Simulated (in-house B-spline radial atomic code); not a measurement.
# Ac⁸³⁺: excited configurations

Aim: the energies of several excited configurations of Ac⁸³⁺ above a reference configuration, each from its own self-consistent run.

The numbers are computed with in-house B-spline radial atomic code version 1 (Dirac-Hartree-Fock, average of configuration, Fermi nucleus, basis-set limit), except any that are marked as measured or tabulated.

## 1. What is computed

```
element       : actinium (Z = 89)
charge        : +83
electrons     : 6
configuration : [He] 2s2 2p2
Hamiltonian   : Dirac-Coulomb
nucleus       : Fermi, rms radius 5.670 fm
```

The outer shells:

[He] 2s2 2p2
```
[He] core
2s [↑↓]
2p [↑ ][↑ ][  ]
```

The boxes draw the filling by Hund's rule, which heavy ions in jj coupling don't follow; these runs average over all states of the configuration.

Settings of the run:

```ini
Z = 89
electrons = 6.0
configuration = [He] 2s2 2p2
hamiltonian = dirac
method = hf
spin_polarised = False
nucleus = fermi
rms_radius = 5.669742287528599
mass_number = 227
atomic_mass = 227.027750594
speed_of_light = 137.035999084
```

The reference is known from an earlier run: -13096.185081 hartree in all. Up to eight levels, counted from the top:

| orbital | occupation | energy (eV) | <r> (bohr) |
| --- | --- | --- | --- |
| 1s1/2 | 2 | -118027.9 | 0.01428 |
| 2s1/2 | 2 | -29124.1 | 0.05770 |
| 2p1/2 | 0.666667 | -28754.5 | 0.04667 |
| 2p3/2 | 1.33333 | -25262.8 | 0.05572 |

## 2. Configuration [He] 2s2 2p1 5g1

The settings differ from step 1 so:

```diff
@@ -2,3 +2,3 @@
 electrons = 6.0
-configuration = [He] 2s2 2p2
+configuration = [He] 2s2 2p1 5g1
 hamiltonian = dirac
```

Main fields of the result record, rounded:

```text
status: converged
iterations: 7
energy [hartree]: {"total": -12266.9706601, "kinetic": 16001.115448, "nuclear": -28531.1870062, "coulomb": 356.435596046, "exact_exchange": -93.3346979765}
breit [hartree]: {"gaunt": 15.41473, "retardation": -0.6499883, "frequency_dependence": -0.08694315}
qed [hartree]: {"self_energy": 26.77639, "uehling": -6.625439, "wichmann_kroll": 0.3374597}
recoil [hartree]: 0.02769048
total_with_corrections [hartree]: -12231.7767637
orbitals [hartree, bohr; first row names the columns]:
  - ["name", "occ", "eps", "<r>"]
  - ["1s1/2", 2.0, -4357.0905, 0.014275]
  - ["2s1/2", 2.0, -1081.6944, 0.057483]
  - ["2p1/2", 0.33333, -1070.7539, 0.046436]
  - ["2p3/2", 0.66667, -941.22888, 0.055415]
  - ["5g7/2", 0.44444, -142.19596, 0.32303]
  - ["5g9/2", 0.55556, -141.65635, 0.32512]
sum_r [bohr^k]: {"-1": 320.6808, "1": 0.5201328, "2": 0.1266527}
energy_minus_base [hartree]: 829.214421
energy_minus_base_with_corrections [hartree]: 827.519648
```

It took 0.36 s on 1 thread, shared host.

energy_minus_base is the energy less that of the reference run.

## 3. [He] 2s1 2p2 6d1

The settings differ from step 2 so:

```diff
@@ -2,3 +2,3 @@
 electrons = 6.0
-configuration = [He] 2s2 2p1 5g1
+configuration = [He] 2s1 2p2 6d1
 hamiltonian = dirac
```

From the record:

```text
status: converged
iterations: 6
energy [hartree]: {"total": -12125.9541446, "kinetic": 15615.5073529, "nuclear": -28003.8326693, "coulomb": 342.323291841, "exact_exchange": -79.9521199872}
breit [hartree]: {"gaunt": 15.7235, "retardation": -0.8297631, "frequency_dependence": -0.2330488}
qed [hartree]: {"self_energy": 25.0819, "uehling": -6.18602, "wichmann_kroll": 0.3163092}
recoil [hartree]: 0.02540542
total_with_corrections [hartree]: -12092.0558616
orbitals [hartree, bohr; first row names the columns]:
  - ["name", "occ", "eps", "<r>"]
  - ["1s1/2", 2.0, -4356.3322, 0.014283]
  - ["2s1/2", 1.0, -1083.6618, 0.057481]
  - ["2p1/2", 0.66667, -1070.0619, 0.046459]
  - ["2p3/2", 1.3333, -940.40374, 0.05547]
  - ["6d3/2", 0.4, -100.70068, 0.58831]
  - ["6d5/2", 0.6, -99.550423, 0.59572]
sum_r [bohr^k]: {"-1": 314.7479, "1": 0.7837344, "2": 0.4085607}
energy_minus_base [hartree]: 970.230936
energy_minus_base_with_corrections [hartree]: 967.24055
```

Run time: 0.34 s. Hardware: 1 thread, shared host.

Radial density 4πr²n(r) and radial functions P(r) = rR(r):

| r (bohr) | 4πr²n | 2s1/2 | 2p3/2 | 6d5/2 |
| --- | --- | --- | --- | --- |
| 0.00129 | 23.89 | 1.2752 | 0.0331 | 0.0001 |
| 0.00191 | 38.97 | 1.6074 | 0.0677 | 0.0002 |
| 0.00281 | 59.81 | 1.9491 | 0.1351 | 0.0007 |
| 0.00415 | 85.30 | 2.2392 | 0.2662 | 0.0020 |
| 0.00612 | 108.5 | 2.3408 | 0.5091 | 0.0058 |
| 0.00903 | 117.5 | 2.0477 | 0.9353 | 0.0167 |
| 0.0133 | 102.4 | 1.1255 | 1.6145 | 0.0455 |
| 0.0196 | 72.38 | -0.5357 | 2.5556 | 0.1166 |
| 0.0290 | 54.95 | -2.6229 | 3.5663 | 0.2727 |
| 0.0427 | 55.00 | -4.0983 | 4.0993 | 0.5365 |
| 0.0630 | 40.34 | -3.8927 | 3.5637 | 0.7949 |
| 0.0930 | 12.57 | -2.1761 | 2.0467 | 0.5997 |
| 0.137 | 1.256 | -0.6091 | 0.6428 | -0.4045 |
| 0.202 | 0.7510 | -0.0635 | 0.0822 | -0.8717 |
| 0.299 | 0.6943 | -0.0015 | 0.0027 | 0.8007 |
| 0.440 | 0.09865 | 0.0000 | 0.0000 | 0.3449 |
| 0.650 | 2.865 | 0.0000 | 0.0000 | -1.6896 |
| 0.958 | 0.2467 | 0.0000 | 0.0000 | -0.5090 |
| 1.41 | 0.0001561 | 0.0000 | 0.0000 | -0.0131 |
| 2.09 | 2.000e-10 | 0.0000 | 0.0000 | 0.0000 |

Clear maxima of the radial density (full grid of the record): 0.0090, 0.36, 0.65 bohr.

X-ray form factor of the spherical density:

| sinθ/λ (1/Å) | f (electrons) |
| --- | --- |
| 0 | 6.000 |
| 0.1 | 5.970 |
| 0.2 | 5.885 |
| 0.3 | 5.755 |
| 0.4 | 5.598 |
| 0.6 | 5.272 |
| 0.8 | 5.029 |
| 1 | 4.915 |
| 1.4 | 4.898 |
| 1.8 | 4.814 |
| 2.5 | 4.525 |
| 4 | 3.933 |
| 6 | 3.096 |

## 4. Run with [He] 2s1 2p2 3p1

The settings differ from step 3 so:

```diff
@@ -2,3 +2,3 @@
 electrons = 6.0
-configuration = [He] 2s1 2p2 6d1
+configuration = [He] 2s1 2p2 3p1
 hamiltonian = dirac
```

From the record:

```text
status: converged
iterations: 6
energy [hartree]: {"total": -12449.4153571, "kinetic": 15997.080003, "nuclear": -28742.9953508, "coulomb": 377.320502899, "exact_exchange": -80.8205121537}
breit [hartree]: {"gaunt": 16.25211, "retardation": -0.9307522, "frequency_dependence": -0.2643757}
qed [hartree]: {"self_energy": 25.16446, "uehling": -6.19264, "wichmann_kroll": 0.3167597}
recoil [hartree]: 0.02560972
total_with_corrections [hartree]: -12415.0441846
orbitals [hartree, bohr; first row names the columns]:
  - ["name", "occ", "eps", "<r>"]
  - ["1s1/2", 2.0, -4348.5352, 0.014285]
  - ["2s1/2", 1.0, -1077.5289, 0.057531]
  - ["2p1/2", 0.66667, -1063.6761, 0.046417]
  - ["2p3/2", 1.3333, -934.29245, 0.05542]
  - ["3p1/2", 0.33333, -448.34583, 0.12733]
  - ["3p3/2", 0.66667, -411.04005, 0.14053]
sum_r [bohr^k]: {"-1": 323.0531, "1": 0.3270707, "2": 0.03287071}
energy_minus_base [hartree]: 646.769724
energy_minus_base_with_corrections [hartree]: 644.252227
```

Wall time 0.22 s (1 thread, shared host).

## 5. Run with [He] 2s1 2p2 6s1

The settings differ from step 4 so:

```diff
@@ -2,3 +2,3 @@
 electrons = 6.0
-configuration = [He] 2s1 2p2 3p1
+configuration = [He] 2s1 2p2 6s1
 hamiltonian = dirac
```

From the record:

```text
status: converged
iterations: 12
energy [hartree]: {"total": -12132.1033123, "kinetic": 15635.3267465, "nuclear": -28029.6590314, "coulomb": 342.23867819, "exact_exchange": -80.0097055237}
breit [hartree]: {"gaunt": 15.75511, "retardation": -0.8330937, "frequency_dependence": -0.2325416}
qed [hartree]: {"self_energy": 25.14405, "uehling": -6.201344, "wichmann_kroll": 0.3170506}
recoil [hartree]: 0.02543432
total_with_corrections [hartree]: -12098.1286439
orbitals [hartree, bohr; first row names the columns]:
  - ["name", "occ", "eps", "<r>"]
  - ["1s1/2", 2.0, -4356.3031, 0.014283]
  - ["2s1/2", 1.0, -1081.9377, 0.058171]
  - ["2p1/2", 0.66667, -1070.1108, 0.046459]
  - ["2p3/2", 1.3333, -940.46179, 0.055471]
  - ["6s1/2", 1.0, -107.97414, 0.59117]
sum_r [bohr^k]: {"-1": 315.0383, "1": 0.782845, "2": 0.4037135}
energy_minus_base [hartree]: 964.081769
energy_minus_base_with_corrections [hartree]: 961.167768
```

Wall time 0.38 s (1 thread, shared host).

## 6. Configuration [He] 2s2 2p1 6p1

The settings differ from step 5 so:

```diff
@@ -2,3 +2,3 @@
 electrons = 6.0
-configuration = [He] 2s1 2p2 6s1
+configuration = [He] 2s2 2p1 6p1
 hamiltonian = dirac
```

From the record:

```text
status: converged
iterations: 12
energy [hartree]: {"total": -12227.7235822, "kinetic": 15969.3558884, "nuclear": -28454.9957574, "coulomb": 351.324080475, "exact_exchange": -93.4077936794}
breit [hartree]: {"gaunt": 15.47834, "retardation": -0.6631838, "frequency_dependence": -0.09023843}
qed [hartree]: {"self_energy": 26.78491, "uehling": -6.626216, "wichmann_kroll": 0.337514}
recoil [hartree]: 0.02751886
total_with_corrections [hartree]: -12192.4749423
orbitals [hartree, bohr; first row names the columns]:
  - ["name", "occ", "eps", "<r>"]
  - ["1s1/2", 2.0, -4358.0082, 0.014275]
  - ["2s1/2", 2.0, -1082.8068, 0.057489]
  - ["2p1/2", 0.33333, -1070.1853, 0.047099]
  - ["2p3/2", 0.66667, -940.39761, 0.056369]
  - ["6p1/2", 0.33333, -107.29667, 0.58234]
  - ["6p3/2", 0.66667, -103.12725, 0.60842]
sum_r [bohr^k]: {"-1": 319.8247, "1": 0.79653, "2": 0.4175124}
energy_minus_base [hartree]: 868.461499
energy_minus_base_with_corrections [hartree]: 866.82147
```

Run time: 0.39 s. Hardware: 1 thread, shared host.

## 7. Energies above the reference

| net move | configuration | energy above the reference (eV) | with Breit, QED, recoil (eV) | largest <r> (bohr) |
| --- | --- | --- | --- | --- |
| 2s → 3p | [He] 2s1 2p2 3p1 | 17599.5 | 17531.0 | 0.141 |
| 2p → 5g | [He] 2s2 2p1 5g1 | 22564.1 | 22518.0 | 0.325 |
| 2p → 6p | [He] 2s2 2p1 6p1 | 23632.0 | 23587.4 | 0.608 |
| 2s → 6s | [He] 2s1 2p2 6s1 | 26234.0 | 26154.7 | 0.591 |
| 2s → 6d | [He] 2s1 2p2 6d1 | 26401.3 | 26320.0 | 0.596 |

Quantum defects of the promoted electron, δ = n − ζ/√(−2ε) with ζ = 84 and ε its orbital energy in hartree:

| promotion | δ |
| --- | --- |
| 2s → 3p | 0.114 |
| 2p → 5g | 0.014 |
| 2p → 6p | 0.190 |
| 2s → 6s | 0.284 |
| 2s → 6d | 0.061 |

**Reading.** At the bottom stands 2s → 3p (17599.5 eV), at the top 2s → 6d (26401.3 eV). Of those tabulated, the defect is largest for 6s (0.28) and least for 5g (0.01); at this charge much of the defect is relativistic. Two partly filled shells share a symmetry and can mix in the average, which may lower the energy, for: 2s → 3p; 2p → 6p; 2s → 6s. These are averages over configurations, without correlation, not spectroscopic levels.
